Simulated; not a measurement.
# CsAs3: from a guess to a relaxed structure, part 2 of 2

The task: take a trial cell of CsAs3 to zero force and stress.

DFT PBE, scalar-relativistic, plane waves, PAW. The steps go on from the part before.

## Step 4: Final relaxation

The end of the coarse run is made exact in the group found at a tolerance of 0.06 Å and reduced to its primitive cell.

input.yaml

```yaml
crystal:
  lattice:
    - [-1.7509852374, 3.3194169325, 5.1725629595]
    - [1.7509852374, -3.3194169325, 5.1725629595]
    - [1.7509852374, 3.3194169325, -5.1725629595]
  atoms:
    - { symbol: Cs, position: [0.5, 0.0, 0.5] }
    - { symbol: As, position: [0.8216995556, 0.8216995556, 0.0] }
    - { symbol: As, position: [0.1783004444, 0.1783004444, 0.0] }
    - { symbol: As, position: [0.0, 0.5, 0.5] }
basis:
  ecutwfc: 420
kpoints:
  mp_grid: { grid: [14, 14, 14] }
hamiltonian:
  xc: pbe
scf:
  occupations: { method: gaussian, width: 0.1 }
output:
  forces: true
  stress: true
  eigenvalues: true
relax:
  adjacent_minimum: "off"
  f_tol: 0.01
  max_steps: 80
  cell: { stress_tol: 0.05 }
```

Launch:

```console
dft run input.yaml --threads 1 --pin off --max-ram 2560MiB --backend cpu --events-out ev --progress --plain --runs-dir out
```

What it wrote:

```text
Warning: RAYON_NUM_THREADS=1 ignored (pool sized by the plan → 1); use --threads N
[... 9 set-up lines as earlier in the session ...]
Crystal: 4 atoms, lattice volume = 120.257 Å³
Basis set: ecut = 420 eV, 2347 PW (Γ), exchange–correlation on 90×90×90 points (8 copies of the dense FFT grid, shifted against one another)
Bands: 33, of which v1, the nominal top of the filled ones, is band 27 counted from 1 (26 counted from 0)
[... 1 set-up line as earlier in the session ...]
Space group: Immm (ITA 71), of the structure as read, at distance tolerance 4.9e-5 Å
k-points: 428 of 2744
[... 8 set-up lines as earlier in the session ...]
SCF iter   1: F=—  HF=-20238.696475 eV  |F-HF|=—  |Δ(HF+E_count)|=         —  Δρ=3.99e-3  dr2=3.26e-2  ethr=1.77e-3  ⟨swp⟩=6.4  Hψ=60286  notcnv=0
preconditioner: auto → Kerker (q_TF=auto, 2.387 Å⁻¹)  [metal: Δε(μ)=0.003 eV  Ē_g=9.322 eV  σ=0.100 eV  W_gap=0.01  n_scr=32 (ndim 8)  ℏωp=15.9 eV  f_vac=0.007  D(μ)=2.37/eV (n_scr^D=6)]
SCF iter   2: F=—  HF=-20238.691308 eV  |F-HF|=—  |Δ(HF+E_count)|=   5.17e-3  Δρ=2.23e-3  dr2=1.25e-2  ethr=6.04e-5  ⟨swp⟩=1.2  Hψ=17650  notcnv=0
SCF iter   3: F=—  HF=-20238.689183 eV  |F-HF|=—  |Δ(HF+E_count)|=   2.13e-3  Δρ=5.92e-4  dr2=1.66e-3  ethr=2.31e-5  ⟨swp⟩=2.4  Hψ=19963  notcnv=0
SCF iter   4: F=—  HF=-20238.688918 eV  |F-HF|=—  |Δ(HF+E_count)|=   2.65e-4  Δρ=3.68e-4  dr2=6.31e-4  ethr=3.08e-6  ⟨swp⟩=2.0  Hψ=25163  notcnv=0
SCF iter   5: F=—  HF=-20238.688760 eV  |F-HF|=—  |Δ(HF+E_count)|=   1.58e-4  Δρ=1.72e-4  dr2=1.37e-4  ethr=1.17e-6  ⟨swp⟩=2.1  Hψ=24505  notcnv=0
SCF iter   6: F=—  HF=-20238.688725 eV  |F-HF|=—  |Δ(HF+E_count)|=   3.46e-5  Δρ=7.91e-5  dr2=1.49e-5  ethr=2.53e-7  ⟨swp⟩=2.0  Hψ=17546  notcnv=0
SCF iter   7: F=—  HF=-20238.688713 eV  |F-HF|=—  |Δ(HF+E_count)|=   1.21e-5  Δρ=3.10e-5  dr2=1.85e-6  ethr=2.75e-8  ⟨swp⟩=2.0  Hψ=25375  notcnv=0  defer=99
SCF iter   8: F=—  HF=-20238.688713 eV  |F-HF|=—  |Δ(HF+E_count)|=   4.31e-8  Δρ=1.40e-5  dr2=3.87e-7  ethr=3.42e-9  ⟨swp⟩=2.0  Hψ=25195  notcnv=0  defer=107
SCF iter   9: F=-20238.688713 eV  HF=-20238.688713 eV  |F-HF|=1.71e-8  |Δ(HF+E_count)|=   9.93e-8  Δρ=4.17e-6  dr2=3.62e-8  ethr=1.85e-10  ⟨swp⟩=8.1  Hψ=63633  notcnv=0
SCF 1 converged in 9 iterations: F = -20238.688713 eV  dr2 = 3.62e-8
relax step   1: F+E_penalty+E_count = -20238.68871281 eV  Δ(F+E_penalty+E_count) = +0.000e0 eV  max|allowed force component| = 9.413e-2 eV/Å  Δτ_max = 0.0000 Å  P = +0.088 GPa  Ω = 120.257 Å³  (9 SCF iters, dr2 threshold 1.00e-7 eV, accepted)
Crystal: 4 atoms, lattice volume = 119.770 Å³
Basis set: ecut = 420 eV, 2367 PW (Γ), exchange–correlation on 90×90×90 points (8 copies of the dense FFT grid, shifted against one another)
[... 2 set-up lines as earlier in the session ...]
iter 1 solved again at ethr=9.56e-6 eV; its pass at ethr=3.10e-3 eV (dr2=5.16e-3 eV) is discarded
SCF iter   1: F=—  HF=-20238.691847 eV  |F-HF|=—  |Δ(HF+E_count)|=         —  Δρ=1.74e-3  dr2=5.47e-3  ethr=9.56e-6  ⟨swp⟩=1.6  Hψ=70643  notcnv=0
preconditioner: auto → Kerker (q_TF=auto, 2.389 Å⁻¹)  [metal: Δε(μ)=0.006 eV  Ē_g=9.324 eV  σ=0.100 eV  W_gap=0.03  n_scr=32 (ndim 8)  ℏωp=15.9 eV  f_vac=0.000  D(μ)=2.70/eV (n_scr^D=12)]
SCF iter   2: F=—  HF=-20238.690905 eV  |F-HF|=—  |Δ(HF+E_count)|=   9.43e-4  Δρ=1.01e-3  dr2=1.96e-3  ethr=9.56e-6  ⟨swp⟩=1.0  Hψ=14124  notcnv=0
SCF iter   3: F=—  HF=-20238.690439 eV  |F-HF|=—  |Δ(HF+E_count)|=   4.66e-4  Δρ=2.14e-4  dr2=1.14e-4  ethr=3.63e-6  ⟨swp⟩=2.1  Hψ=25016  notcnv=0
SCF iter   4: F=—  HF=-20238.690391 eV  |F-HF|=—  |Δ(HF+E_count)|=   4.74e-5  Δρ=1.37e-4  dr2=2.95e-5  ethr=2.11e-7  ⟨swp⟩=2.0  Hψ=25668  notcnv=0
SCF iter   5: F=—  HF=-20238.690399 eV  |F-HF|=—  |Δ(HF+E_count)|=   7.86e-6  Δρ=3.99e-5  dr2=2.89e-6  ethr=5.46e-8  ⟨swp⟩=2.3  Hψ=20690  notcnv=0
SCF iter   6: F=-20238.690401 eV  HF=-20238.690401 eV  |F-HF|=1.08e-8  |Δ(HF+E_count)|=   1.71e-6  Δρ=9.95e-6  dr2=2.66e-7  ethr=7.41e-10  ⟨swp⟩=3.9  Hψ=63821  notcnv=0
SCF 2 converged in 6 iterations: F = -20238.690401 eV  dr2 = 2.66e-7
relax step   2: F+E_penalty+E_count = -20238.69040090 eV  Δ(F+E_penalty+E_count) = -1.688e-3 eV  max|allowed force component| = 1.412e-1 eV/Å  Δτ_max = 0.0227 Å  P = +0.127 GPa  Ω = 119.770 Å³  energy of the carried Pulay correction = +3.548e-5 eV  (6 SCF iters, dr2 threshold 4.00e-7 eV, accepted)
Crystal: 4 atoms, lattice volume = 120.549 Å³
Basis set: ecut = 420 eV, 2375 PW (Γ), exchange–correlation on 90×90×90 points (8 copies of the dense FFT grid, shifted against one another)
iter 1 solved again at ethr=2.91e-6 eV; its pass at ethr=3.10e-3 eV (dr2=1.57e-3 eV) is discarded
SCF iter   1: F=—  HF=-20238.696705 eV  |F-HF|=—  |Δ(HF+E_count)|=         —  Δρ=9.66e-4  dr2=1.88e-3  ethr=2.91e-6  ⟨swp⟩=2.1  Hψ=67768  notcnv=0
preconditioner: auto → Kerker (q_TF=auto, 2.387 Å⁻¹)  [metal: Δε(μ)=0.004 eV  Ē_g=9.320 eV  σ=0.100 eV  W_gap=0.02  n_scr=32 (ndim 8)  ℏωp=15.9 eV  f_vac=0.001  D(μ)=2.56/eV (n_scr^D=12)]
SCF iter   2: F=—  HF=-20238.696387 eV  |F-HF|=—  |Δ(HF+E_count)|=   3.18e-4  Δρ=5.29e-4  dr2=5.86e-4  ethr=2.91e-6  ⟨swp⟩=1.7  Hψ=14550  notcnv=0
SCF iter   3: F=—  HF=-20238.696250 eV  |F-HF|=—  |Δ(HF+E_count)|=   1.37e-4  Δρ=1.33e-4  dr2=6.19e-5  ethr=1.08e-6  ⟨swp⟩=3.0  Hψ=25916  notcnv=0
SCF iter   4: F=—  HF=-20238.696211 eV  |F-HF|=—  |Δ(HF+E_count)|=   3.92e-5  Δρ=8.15e-5  dr2=1.87e-5  ethr=1.15e-7  ⟨swp⟩=2.0  Hψ=25659  notcnv=0
SCF iter   5: F=—  HF=-20238.696209 eV  |F-HF|=—  |Δ(HF+E_count)|=   1.64e-6  Δρ=2.86e-5  dr2=2.96e-6  ethr=3.47e-8  ⟨swp⟩=2.0  Hψ=17412  notcnv=0
SCF iter   6: F=-20238.696209 eV  HF=-20238.696209 eV  |F-HF|=2.20e-7  |Δ(HF+E_count)|=   2.13e-7  Δρ=9.71e-6  dr2=2.85e-7  ethr=7.41e-10  ⟨swp⟩=3.9  Hψ=66779  notcnv=0
SCF 3 converged in 6 iterations: F = -20238.696209 eV  dr2 = 2.85e-7
relax step   3: F+E_penalty+E_count = -20238.69620885 eV  Δ(F+E_penalty+E_count) = -5.808e-3 eV  max|allowed force component| = 2.058e-2 eV/Å  Δτ_max = 0.0138 Å  P = +0.059 GPa  Ω = 120.549 Å³  energy of the carried Pulay correction = -2.121e-5 eV  (6 SCF iters, dr2 threshold 4.00e-7 eV, accepted)
Crystal: 4 atoms, lattice volume = 120.939 Å³
Basis set: ecut = 420 eV, 2383 PW (Γ), exchange–correlation on 90×90×90 points (8 copies of the dense FFT grid, shifted against one another)
iter 1 solved again at ethr=3.45e-7 eV; its pass at ethr=3.10e-3 eV (dr2=1.86e-4 eV) is discarded
SCF iter   1: F=—  HF=-20238.696737 eV  |F-HF|=—  |Δ(HF+E_count)|=         —  Δρ=2.51e-4  dr2=2.04e-4  ethr=3.45e-7  ⟨swp⟩=2.0  Hψ=65632  notcnv=0
preconditioner: auto → Kerker (q_TF=auto, 2.385 Å⁻¹)  [metal: Δε(μ)=0.003 eV  Ē_g=9.321 eV  σ=0.100 eV  W_gap=0.01  n_scr=32 (ndim 8)  ℏωp=15.8 eV  f_vac=0.001  D(μ)=2.56/eV (n_scr^D=12)]
SCF iter   2: F=—  HF=-20238.696702 eV  |F-HF|=—  |Δ(HF+E_count)|=   3.44e-5  Δρ=1.34e-4  dr2=6.97e-5  ethr=3.45e-7  ⟨swp⟩=1.5  Hψ=14475  notcnv=0
SCF iter   3: F=—  HF=-20238.696665 eV  |F-HF|=—  |Δ(HF+E_count)|=   3.72e-5  Δρ=4.87e-5  dr2=1.34e-5  ethr=1.29e-7  ⟨swp⟩=3.0  Hψ=25828  notcnv=0
SCF iter   4: F=—  HF=-20238.696661 eV  |F-HF|=—  |Δ(HF+E_count)|=   4.26e-6  Δρ=3.18e-5  dr2=4.68e-6  ethr=2.48e-8  ⟨swp⟩=2.0  Hψ=23516  notcnv=0
SCF iter   5: F=—  HF=-20238.696659 eV  |F-HF|=—  |Δ(HF+E_count)|=   1.47e-6  Δρ=1.19e-5  dr2=4.58e-7  ethr=8.66e-9  ⟨swp⟩=2.0  Hψ=17699  notcnv=0
SCF iter   6: F=-20238.696659 eV  HF=-20238.696659 eV  |F-HF|=1.03e-7  |Δ(HF+E_count)|=   3.59e-8  Δρ=4.43e-6  dr2=5.75e-8  ethr=2.71e-10  ⟨swp⟩=5.8  Hψ=60626  notcnv=0
SCF 4 converged in 6 iterations: F = -20238.696659 eV  dr2 = 5.75e-8
relax step   4: F+E_penalty+E_count = -20238.69665932 eV  Δ(F+E_penalty+E_count) = -4.505e-4 eV  max|allowed force component| = 2.781e-3 eV/Å  Δτ_max = 0.0027 Å  P = +0.038 GPa  Ω = 120.939 Å³  energy of the carried Pulay correction = -4.938e-5 eV  (6 SCF iters, dr2 threshold 1.46e-7 eV, accepted)
Crystal: 4 atoms, lattice volume = 121.389 Å³
Basis set: ecut = 420 eV, 2391 PW (Γ), exchange–correlation on 90×90×90 points (8 copies of the dense FFT grid, shifted against one another)
iter 1 solved again at ethr=3.65e-7 eV; its pass at ethr=3.10e-3 eV (dr2=1.97e-4 eV) is discarded
SCF iter   1: F=—  HF=-20238.696948 eV  |F-HF|=—  |Δ(HF+E_count)|=         —  Δρ=2.38e-4  dr2=2.26e-4  ethr=3.65e-7  ⟨swp⟩=2.0  Hψ=65697  notcnv=0
preconditioner: auto → Kerker (q_TF=auto, 2.384 Å⁻¹)  [metal: Δε(μ)=0.002 eV  Ē_g=9.319 eV  σ=0.100 eV  W_gap=0.01  n_scr=32 (ndim 8)  ℏωp=15.8 eV  f_vac=0.001  D(μ)=2.57/eV (n_scr^D=12)]
SCF iter   2: F=—  HF=-20238.696909 eV  |F-HF|=—  |Δ(HF+E_count)|=   3.88e-5  Δρ=1.34e-4  dr2=8.47e-5  ethr=3.65e-7  ⟨swp⟩=1.3  Hψ=14252  notcnv=0
SCF iter   3: F=—  HF=-20238.696876 eV  |F-HF|=—  |Δ(HF+E_count)|=   3.27e-5  Δρ=5.35e-5  dr2=1.56e-5  ethr=1.57e-7  ⟨swp⟩=3.0  Hψ=25193  notcnv=0
SCF iter   4: F=—  HF=-20238.696862 eV  |F-HF|=—  |Δ(HF+E_count)|=   1.42e-5  Δρ=3.38e-5  dr2=4.92e-6  ethr=2.88e-8  ⟨swp⟩=2.0  Hψ=23521  notcnv=0
SCF iter   5: F=—  HF=-20238.696861 eV  |F-HF|=—  |Δ(HF+E_count)|=   1.36e-6  Δρ=1.25e-5  dr2=5.28e-7  ethr=9.12e-9  ⟨swp⟩=2.0  Hψ=17673  notcnv=0
SCF iter   6: F=—  HF=-20238.696861 eV  |F-HF|=—  |Δ(HF+E_count)|=   3.84e-8  Δρ=5.16e-6  dr2=8.71e-8  ethr=9.77e-10  ⟨swp⟩=2.0  Hψ=25646  notcnv=0
SCF iter   7: F=-20238.696861 eV  HF=-20238.696861 eV  |F-HF|=1.55e-9  |Δ(HF+E_count)|=   6.50e-8  Δρ=3.35e-6  dr2=2.46e-8  ethr=9.74e-11  ⟨swp⟩=4.8  Hψ=54529  notcnv=0
SCF 5 converged in 7 iterations: F = -20238.696861 eV  dr2 = 2.46e-8
relax step   5: F+E_penalty+E_count = -20238.69686070 eV  Δ(F+E_penalty+E_count) = -2.014e-4 eV  max|allowed force component| = 1.131e-3 eV/Å  Δτ_max = 0.0011 Å  P = +0.001 GPa  Ω = 121.389 Å³  energy of the carried Pulay correction = -8.186e-5 eV  (7 SCF iters, dr2 threshold 5.26e-8 eV, accepted)
Initial wavefunctions: pseudopotential atomic-orbital guess (no wavefunctions were taken with the density)
iter 1 solved again at ethr=1.53e-7 eV; its pass at ethr=3.10e-3 eV (dr2=8.25e-5 eV) is discarded
SCF iter   1: F=—  HF=-20238.696974 eV  |F-HF|=—  |Δ(HF+E_count)|=         —  Δρ=1.37e-5  dr2=3.48e-8  ethr=1.53e-7  ⟨swp⟩=3.0  Hψ=93976  notcnv=0
eigensolver tolerance schedule: the retry pair's looser diagonalisation over-reported the residual by 2367.04 of it (diagonalisation noise at 0.13 of the residual, at the tolerance the schedule requests for it); recorded, not acted on — ethr = c·dr2/N_el stays at c = 1.0e-1
preconditioner: auto → Kerker (q_TF=auto, 2.384 Å⁻¹)  [metal: Δε(μ)=0.003 eV  Ē_g=9.319 eV  σ=0.100 eV  W_gap=0.02  n_scr=32 (ndim 8)  ℏωp=15.8 eV  f_vac=0.001  D(μ)=2.57/eV (n_scr^D=12)]
SCF iter   2: F=—  HF=-20238.696956 eV  |F-HF|=—  |Δ(HF+E_count)|=   1.72e-5  Δρ=7.49e-6  dr2=2.00e-8  ethr=6.45e-11  ⟨swp⟩=2.3  Hψ=26118  notcnv=0
SCF iter   3: F=—  HF=-20238.696957 eV  |F-HF|=—  |Δ(HF+E_count)|=   8.12e-7  Δρ=2.54e-6  dr2=7.73e-9  ethr=3.70e-11  ⟨swp⟩=2.0  Hψ=15648  notcnv=0
SCF iter   4: F=—  HF=-20238.696957 eV  |F-HF|=—  |Δ(HF+E_count)|=   5.47e-8  Δρ=8.43e-7  dr2=1.56e-9  ethr=1.43e-11  ⟨swp⟩=2.1  Hψ=18785  notcnv=0
SCF iter   5: F=—  HF=-20238.696957 eV  |F-HF|=—  |Δ(HF+E_count)|=   6.68e-9  Δρ=1.89e-7  dr2=1.56e-10  ethr=2.88e-12  ⟨swp⟩=2.0  Hψ=25626  notcnv=0
SCF iter   6: F=—  HF=-20238.696957 eV  |F-HF|=—  |Δ(HF+E_count)|=  4.73e-11  Δρ=1.18e-7  dr2=4.83e-11  ethr=1.00e-12  ⟨swp⟩=3.0  Hψ=26714  notcnv=0
SCF iter   7: F=-20238.696957 eV  HF=-20238.696957 eV  |F-HF|=0.00e0  |Δ(HF+E_count)|=  1.09e-11  Δρ=5.50e-8  dr2=1.28e-11  ethr=1.00e-12  ⟨swp⟩=4.1  Hψ=46106  notcnv=0
SCF 6 converged in 7 iterations: F = -20238.696957 eV  dr2 = 1.28e-11
relax step   6: F+E_penalty+E_count = -20238.69695719 eV  Δ(F+E_penalty+E_count) = -9.650e-5 eV  max|allowed force component| = 1.139e-3 eV/Å  Δτ_max = 0.0000 Å  P = +0.002 GPa  Ω = 121.389 Å³  stress off target by 1.09e-2 GPa  SCF on the basis re-selected at this cell (its energy is not comparable with the rows above)  (7 SCF iters)
basis re-selected at this cell: Δ(F+E_penalty+E_count) = -9.650e-5 eV, ΔP = +0.001 GPa vs the last step (what re-selecting the basis moved, of the pressure what is left beyond the Pulay correction that the steps carried, after the strain that the cell walked since its last selection, with what the two solves' SCF thresholds leave and, on support functions, any second-order correction that the steps lacked; it is no measure of the basis error at this ecutwfc). This SCF's stress stands 1.09e-2 GPa from its target on what of the cell is left free (relax.cell.stress_tol is 5.00e-2 GPa) and its largest allowed force component is 1.14e-3 eV/Å (relax.f_tol is 1.00e-2 eV/Å): within both
SCF converged after 7 iterations
Free energy (F): -20238.696957 eV
Harris-Foulkes:  -20238.696957 eV  (|F-HF|=0.00e0)
Internal energy: -20238.684111 eV  (E = F + TS)
E sigma→0 (E₀):  -20238.690534 eV
Entropy (-TS):   -0.012847 eV (-3.212 meV/atom)
Fermi energy:    7.389608 eV
--- Per-component energies (eV) ---
  E_band       = -846.735027
  E_kinetic    = 449.268837
  E_local      = -6923.399388  (includes V_loc(G=0)·N_el)
  E_nonlocal   = -1981.759329
  E_hartree    = 3647.525149
  E_xc         = -410.809251
  E_vxc        = -362.603503  (∫ρ·V_xc dr)
  E_paw        = -10571.380256  (= ΣΔE_a)
  E_vpaw       = 676.708183  (= ΣTr[D̂ρ^β])
  E_aug_tail   = 0.000023  (compensation charges beyond the density's cutoff)
  E_ewald      = -4448.129896
  E_smearing   = -0.012847  (= −TS)
  E_closure    = -0.000000  (closes the sum)
  Σ components = -20238.696957   (vs F -20238.696957, Δ=0.00e0)
--- Forces (eV/Å), atoms counted from 1 ---
  atom   1  Cs     0.00000000     0.00000000    -0.00000000
  atom   2  As    -0.00000000     0.00000000    -0.00113885
  atom   3  As     0.00000000    -0.00000000     0.00113885
  atom   4  As    -0.00000000     0.00000000     0.00000000
  max |Σ_I F_I| component: 2.17e-19 eV/Å
--- Stress (GPa, compression-positive) ---
       -0.006205      -0.000000      -0.000000
       -0.000000       0.010904       0.000000
       -0.000000       0.000000       0.001466
  P = ⅓ Tr σ = 0.0021 GPa (0.021 kbar)
--- Band table (eV; the first three rows and the last of 428) ---
  k-point 0: bands = ["-28.4008", "-28.3785", "-28.3432", "-28.3401", "-28.3318", "-28.0760", "-28.0715", "-28.0547", "-28.0493", "-28.0488", "-28.0303", "-27.9890", "-27.9874", "-27.9860", "-27.9848", "-14.7495", "-5.9517", "-3.2211", "-1.7161", "-1.6084", "-0.3454", "-0.2767", "4.9162", "4.9500", "5.3889", "6.0300", "7.5829", "8.4655", "9.9519", "10.5362", "11.3454", "11.5516", "12.4251"]
  k-point 1: bands = ["-28.4002", "-28.3781", "-28.3433", "-28.3402", "-28.3319", "-28.0756", "-28.0714", "-28.0544", "-28.0493", "-28.0490", "-28.0317", "-27.9886", "-27.9876", "-27.9859", "-27.9848", "-14.7315", "-5.8957", "-3.1813", "-1.6809", "-1.5857", "-0.4495", "-0.3450", "4.9348", "4.9849", "5.3405", "5.3992", "8.0629", "8.1814", "9.7800", "10.8694", "11.4665", "11.9568", "12.0539"]
  k-point 2: bands = ["-28.3985", "-28.3770", "-28.3433", "-28.3402", "-28.3323", "-28.0745", "-28.0711", "-28.0535", "-28.0493", "-28.0493", "-28.0354", "-27.9880", "-27.9875", "-27.9857", "-27.9849", "-14.6803", "-5.7276", "-3.0641", "-1.5828", "-1.5212", "-0.8839", "-0.3940", "4.4365", "4.9310", "5.0166", "5.2932", "7.4088", "9.0014", "9.3613", "11.0365", "11.6969", "12.1468", "12.3264"]
  k-point 427: bands = ["-28.4008", "-28.3785", "-28.3432", "-28.3401", "-28.3318", "-28.0759", "-28.0715", "-28.0548", "-28.0497", "-28.0484", "-28.0302", "-27.9892", "-27.9873", "-27.9863", "-27.9845", "-14.7470", "-5.8381", "-3.8068", "-1.7623", "-1.3178", "-0.2811", "0.1526", "4.2130", "5.1127", "5.9419", "7.3053", "7.7868", "8.1170", "8.8719", "10.1522", "11.4738", "11.8310", "11.9724"]
--- Relaxed structure (5 steps of the walk, 5 accepted, 1 SCFs on fresh bases) ---
  F+E_penalty+E_count = -20238.69695719 eV   max|allowed force component| = 1.139e-3 eV/Å   (the final SCF, on the basis selected at the relaxed cell)
  cell:  # Å, volume = 121.3889 Å³
    - [-1.7332071372252777, 3.3687575420050204, 5.197550663565595]
    - [1.7332071372252777, -3.3687575420050204, 5.197550663565595]
    - [1.7332071372252777, 3.3687575420050204, -5.197550663565595]
  atoms:
    - { symbol: Cs, position: [0.5, -2.0960637520984534e-20, 0.5] }
    - { symbol: As, position: [0.8212142705116299, 0.8212142705116299, 0.0] }
    - { symbol: As, position: [0.17878572948837018, 0.17878572948837018, 0.0] }
    - { symbol: As, position: [-2.0960637520984525e-20, 0.49999999999999994, 0.49999999999999994] }
```

It took 17 min on 1 thread of Arm Neoverse N1, shared host; peak memory 1.4 GiB.

Step by step:

| step | E - E(step 1) (eV/cell) | largest force component (eV/Å) | pressure (GPa) | volume (Å³) |
| --- | --- | --- | --- | --- |
| 1 | 0.0000 | 0.0941 | 0.09 | 120.26 |
| 2 | -0.0017 | 0.1412 | 0.13 | 119.77 |
| 3 | -0.0075 | 0.0206 | 0.06 | 120.55 |
| 4 | -0.0079 | 0.0028 | 0.04 | 120.94 |
| 5 | -0.0081 | 0.0011 | 0.00 | 121.39 |
| 6 | -0.0082 | 0.0011 | 0.00 | 121.39 |

Step 1 is the start. Step 6 repeats the geometry before it on a plane-wave basis chosen anew for that cell, so its energy need not be comparable with the rows above.

Lengths and angles in the start's conventional setting:

|  | before | after | change |
| --- | --- | --- | --- |
| a (Å) | 3.502 | 3.466 | -1.0 % |
| b (Å) | 6.639 | 6.738 | +1.5 % |
| c (Å) | 10.345 | 10.395 | +0.5 % |
| volume (Å³/atom) | 30.06 | 30.35 | +0.9 % |
| shortest distance (Å) | 2.543 | 2.541 | -0.1 % |
| space group (0.01 Å) | Immm | Immm | same |

Forces and stress were held to the start's 8 operations: a distortion of lower symmetry was not tested.

## Step 5: Variant: dr2_threshold 1.0e-09

input.yaml

```yaml
crystal:
  lattice:
    - [-1.7332071372, 3.368757542, 5.1975506636]
    - [1.7332071372, -3.368757542, 5.1975506636]
    - [1.7332071372, 3.368757542, -5.1975506636]
  atoms:
    - { symbol: Cs, position: [0.5, 0.0, 0.5] }
    - { symbol: As, position: [0.8212142705, 0.8212142705, 0.0] }
    - { symbol: As, position: [0.1787857295, 0.1787857295, 0.0] }
    - { symbol: As, position: [0.0, 0.5, 0.5] }
basis:
  ecutwfc: 420
kpoints:
  mp_grid: { grid: [14, 14, 14] }
hamiltonian:
  xc: pbe
scf:
  occupations: { method: gaussian, width: 0.1 }
  convergence: { dr2_threshold: 1.0e-09 }
output:
  forces: true
  eigenvalues: true
  stress: true
```

Launch:

```console
dft run input.yaml --threads 1 --pin off --max-ram 2560MiB --backend cpu --events-out ev --progress --plain --runs-dir out
```

What it wrote, shortened:

```text
Warning: output.stress: scf.convergence.dr2_threshold = 1e-9 eV is looser than the 4e-10 eV advised for a printed stress (1e-10 eV for each atom of the cell: 4). What an SCF threshold leaves in a stress goes as its square root, and in the free energy as the threshold itself, and one [...]
Warning: RAYON_NUM_THREADS=1 ignored (pool sized by the plan → 1); use --threads N
[...]
[... 4 set-up lines as earlier in the session ...]
[...]
Crystal: 4 atoms, lattice volume = 121.389 Å³
Basis set: ecut = 420 eV, 2391 PW (Γ), exchange–correlation on 90×90×90 points (8 copies of the dense FFT grid, shifted against one another)
Bands: 33, of which v1, the nominal top of the filled ones, is band 27 counted from 1 (26 counted from 0)
[... 1 set-up line as earlier in the session ...]
Space group: Immm (ITA 71), of the structure as read, at distance tolerance 5.0e-5 Å
k-points: 428 of 2744
[...]
SCF iter  11: F=-20238.696957 eV  HF=-20238.696957 eV  |F-HF|=2.18e-11  |Δ(HF+E_count)|=   1.57e-9  Δρ=3.10e-7  dr2=2.73e-10  ethr=1.85e-12  ⟨swp⟩=7.5  Hψ=53524  notcnv=0
the search or the solves at the SCF's close seem to have found levels that the self-consistency loop had missed (the run counts 1). By its estimate they hold under 1e-12 electrons; where the run keeps them, the occupations were computed again with them
[...]
SCF converged after 11 iterations
Free energy (F): -20238.696957 eV
[...]
E sigma→0 (E₀):  -20238.690534 eV
Entropy (-TS):   -0.012847 eV (-3.212 meV/atom)
Fermi energy:    7.389607 eV
[...]
--- Forces (eV/Å), atoms counted from 1 ---
  atom   1  Cs     0.00000000     0.00000000     0.00000000
  atom   2  As     0.00000000     0.00000000    -0.00114496
  atom   3  As     0.00000000    -0.00000000     0.00114496
  atom   4  As     0.00000000    -0.00000000     0.00000000
[...]
--- Stress (GPa, compression-positive) ---
       -0.006205      -0.000000       0.000000
       -0.000000       0.010880       0.000000
        0.000000       0.000000       0.001490
  P = ⅓ Tr σ = 0.0021 GPa (0.021 kbar)
--- Band table (eV; the first three rows and the last of 428) ---
[...]
```

Wall time 3.8 min (1 thread of Arm Neoverse N1, shared host); peak memory 1.2 GiB.

```
    run     ending  energy change  pressure (GPa)  gap (eV)  force (eV/Å)  cycles     time
 step 4  converged              0             0.0      0.00          0.00       -   17 min
variant  converged   0.0 meV/atom             0.0      0.00          0.00      11  3.8 min
```

Same state: the changed convergence setting leaves the energy within 0.5 meV/atom.

## Step 6: Results

This closing draws on all 2 parts. Changes of volume or cell count from the first structure of part 1.

| quantity | value |
| --- | --- |
| symmetry at the end (tolerance 0.05 Å) | space group Immm (No. 71) |
| conventional cell | a = 3.466 Å, b = 6.738 Å, c = 10.395 Å, α = 90.00°, β = 90.00°, γ = 90.00° |
| volume | 30.35 Å³/atom |
| energy over the elements | +0.12 eV/atom |
| gap on the mesh | none (metal) |

**Reading.** The space group Immm (No. 71) is kept, and the volume per atom grows by 6.8 % from the first guess. With a positive formation energy it can't be a ground state. No finished test with a distortion of lower symmetry is shown, so the end may be a saddle point.
